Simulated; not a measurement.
# Ni⁺ in [Ar] 3d9: an all-electron calculation

Wanted: eigenvalues, radial structure and energy terms of the nickel ion Ni+.

The numbers are computed with a radial shooting solver on a logarithmic mesh, Libxc functionals (non-relativistic Kohn-Sham, PBE, spin-polarised, spherical densities, point nucleus; open shells are filled with parallel spins first), except any that are marked as measured or tabulated.

### Step 1. What is computed

```
element       : nickel (Z = 28)
charge        : +1
electrons     : 27
configuration : [Ar] 3d9
```

Outer shells as boxes (Hund's rule):

Ni⁺
```
[Ar] core
3d [↑↓][↑↓][↑↓][↑↓][↑ ]
```

### Step 2. Self-consistent calculation

The run's settings:

```text
Z 28
configuration [Ar] 3d9
relativity non-relativistic
functional pbe,pbe
spin polarised
nucleus point
```

On the command line:

```console
python run_ks.py task.json out
```

This one command runs every case of the session in turn.

**Question.** What will this run give?

The runs gave:

```
                        quantity                     value
                    total energy       -1507.78259 hartree
exchange-correlation share of it                    4.16 %
                            −T/E                    0.9993
          highest occupied level       3d down, -12.561 eV
    most extended occupied level  3d down, <r> = 1.08 bohr
 radius at density 0.001 e/bohr³                 3.37 bohr
    maxima of the radial density                         3
         ionisation energy, NIST          18.169 (exp.) eV
```

**Reading.** 3 principal shells are occupied and 3 maxima appear in the radial density. −T/E = 0.9993, near the virial value of 1. The top level binds by 12.561 eV, 69 % of the NIST ionisation energy of 18.169 eV; the potential of a semilocal functional falls off too fast, so its top eigenvalue is too shallow. Open shells are spherical and high-spin; term and fine-structure splittings are not resolved.

**Sources of the measured values.**

From NIST: ionisation energy of Ni⁺ 18.1688 eV.

Run time: the run behind this took 0.13 s of wall time on one thread of Arm Neoverse V2. The host was shared with other jobs, which can slow a run.
